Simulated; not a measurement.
# BAuI4: what a guessed cell relaxes into, part 3 of 3

Aim: relax a trial structure of BAuI4 and see where it ends.

DFT PBE, scalar-relativistic, plane waves, PAW.

### Step 4. Variant: dispersion d4, hubbard.sites [{species: Au, l: d, u_eff: 1.0}], hubbard.double_counting fll

Contents of input.yaml:

```yaml
crystal:
  lattice:
    - [0.0, 4.7802221416, 4.7802221416]
    - [4.7802221416, 0.0, 4.7802221416]
    - [4.7802221416, 4.7802221416, 0.0]
  atoms:
    - { symbol: B, position: [0.75, 0.75, 0.75] }
    - { symbol: Au, position: [0.0, 0.0, 0.0] }
    - { symbol: I, position: [0.8777582426, 0.3740805858, 0.3740805858] }
    - { symbol: I, position: [0.3740805858, 0.3740805858, 0.3740805858] }
    - { symbol: I, position: [0.3740805858, 0.8777582426, 0.3740805858] }
    - { symbol: I, position: [0.3740805858, 0.3740805858, 0.8777582426] }
basis:
  ecutwfc: 420
kpoints:
  mp_grid: { grid: [8, 8, 8] }
hamiltonian:
  xc: pbe
  dispersion: d4
  hubbard: { sites: [{ species: Au, l: d, u_eff: 1.0 }], double_counting: fll }
scf:
  occupations: { method: gaussian, width: 0.1 }
output:
  forces: true
  eigenvalues: true
  stress: true
```

Command:

```console
dft run input.yaml --threads 1 --pin off --max-ram 2048MiB --backend cpu --events-out ev --progress --plain --runs-dir out
```

The program printed, cut to the lines that bear on the results:

```text
Warning: RAYON_NUM_THREADS=1 ignored (pool sized by the plan → 1); use --threads N
B: projections on atomic orbitals take those of the free atom [He] 2s2 2p1, of charge +0.00 (hamiltonian.pseudopotentials.projection_atoms); the dataset's partial waves leave at most 3.0e-9 of an orbital's norm unspanned inside its sphere
[...]
  atom   3  I      0.00513247    -0.00513247    -0.00513247
  atom   4  I      0.00513247     0.00513247     0.00513247
  atom   5  I     -0.00513247     0.00513247    -0.00513247
  atom   6  I     -0.00513247    -0.00513247     0.00513247
[...]
--- Stress (GPa, compression-positive) ---
       -1.458482       0.000000       0.000000
        0.000000      -1.458482      -0.000000
        0.000000      -0.000000      -1.458482
  P = ⅓ Tr σ = -1.4585 GPa (-14.585 kbar)
--- Band table (eV; the first three rows and the last of 29) ---
[...]
Occupation matrices written to <dir>
```

It took 32 s on 1 thread of Arm Neoverse V2, shared host; peak memory 0.7 GiB.

| run | ending | energy change | pressure (GPa) | gap (eV) | force (eV/Å) | cycles | time |
| --- | --- | --- | --- | --- | --- | --- | --- |
| step 3 | converged | 0 | 0.0 | 0.00 | 0.00 | - | 2.7 min |
| variant | converged | -335.5 meV/atom (U changed: no physical gain or loss) (offset of the dispersion model) | -1.5 | 0.00 | 0.01 | 10 | 32 s |

Changing the dispersion term and Hubbard U moves the energy by -335.5 meV/atom, and the pressure goes from 0.0 to -1.5 GPa. The U term adds an energy of its own, so the shift says nothing about which run is better.

### Step 5. Relaxation repeated from the relaxed cell

Contents of input.yaml:

```yaml
crystal:
  lattice:
    - [0.0, 4.7802221416, 4.7802221416]
    - [4.7802221416, 0.0, 4.7802221416]
    - [4.7802221416, 4.7802221416, 0.0]
  atoms:
    - { symbol: B, position: [0.75, 0.75, 0.75] }
    - { symbol: Au, position: [0.0, 0.0, 0.0] }
    - { symbol: I, position: [0.8777582426, 0.3740805858, 0.3740805858] }
    - { symbol: I, position: [0.3740805858, 0.3740805858, 0.3740805858] }
    - { symbol: I, position: [0.3740805858, 0.8777582426, 0.3740805858] }
    - { symbol: I, position: [0.3740805858, 0.3740805858, 0.8777582426] }
basis:
  ecutwfc: 420
kpoints:
  mp_grid: { grid: [8, 8, 8] }
hamiltonian:
  xc: pbe
scf:
  occupations: { method: gaussian, width: 0.1 }
output:
  forces: true
  stress: true
  eigenvalues: true
relax:
  adjacent_minimum: "off"
  f_tol: 0.01
  max_steps: 80
  cell: { stress_tol: 0.05 }
```

Command:

```console
dft run input.yaml --threads 1 --pin off --max-ram 2048MiB --backend cpu --events-out ev --progress --plain --runs-dir out
```

The program printed, cut to the lines that bear on the results:

```text
Warning: RAYON_NUM_THREADS=1 ignored (pool sized by the plan → 1); use --threads N
[...]
[... 5 set-up lines as earlier in the session ...]
[...]
Crystal: 6 atoms, lattice volume = 218.461 Å³
[...]
  cell:  # Å, volume = 218.4612 Å³
    - [0.0, 4.7802221416, 4.7802221416]
    - [4.7802221416, 0.0, 4.7802221416]
    - [4.7802221416, 4.7802221416, 0.0]
  atoms:
    - { symbol: B, position: [0.75, 0.75, 0.75] }
    - { symbol: Au, position: [0.0, 0.0, 0.0] }
    - { symbol: I, position: [0.8777582426000001, 0.3740805858, 0.3740805857999999] }
    - { symbol: I, position: [0.3740805858, 0.3740805858, 0.3740805858] }
    - { symbol: I, position: [0.3740805858, 0.8777582426000001, 0.3740805857999999] }
    - { symbol: I, position: [0.3740805858, 0.3740805858, 0.8777582426000001] }
```

Wall time 63 s (1 thread of Arm Neoverse V2, shared host); peak memory 0.59 GiB.

Step by step:

| step | energy from step 1 (eV/cell) | largest force component (eV/Å) | pressure (GPa) | volume (Å³) |
| --- | --- | --- | --- | --- |
| 1 | 0.0000 | 0.0002 | -0.01 | 218.46 |
| 2 | 0.0000 | 0.0002 | -0.01 | 218.46 |

Step 1 is the start. Step 2 repeats the geometry before it on a plane-wave basis chosen anew for that cell, so its energy need not be comparable with the rows above.

Lengths and angles in the start's conventional setting:

|  | before | after | change |
| --- | --- | --- | --- |
| a (Å) | 9.560 | 9.560 | 0.0 % |
| b (Å) | 9.560 | 9.560 | 0.0 % |
| c (Å) | 9.560 | 9.560 | 0.0 % |
| volume (Å³/atom) | 36.41 | 36.41 | 0.0 % |
| shortest distance (Å) | 3.355 | 3.355 | 0.0 % |
| space group (0.01 Å) | F-43m | F-43m | same |

Forces and stress were held to the start's 24 operations: a distortion of lower symmetry was not tested.

### Step 6. Results

What follows sums up all 3 parts. Changes of volume or cell count from the first structure of part 1.

| quantity | value |
| --- | --- |
| symmetry at the end (tolerance 0.05 Å) | space group F-43m (No. 216) |
| conventional cell | a = 9.560 Å, b = 9.560 Å, c = 9.560 Å, α = 90.00°, β = 90.00°, γ = 90.00° |
| volume | 36.41 Å³/atom |
| energy over the elements | +1.52 eV/atom |
| gap on the mesh | none (metal) |

What this shows: The space group F-43m (No. 216) is kept, and the volume per atom grows by 10.7 % from the first guess. With a positive formation energy it can't be a ground state. No finished test with a distortion of lower symmetry is shown, so the end may be a saddle point. Spin-orbit coupling is left out for Au, I.
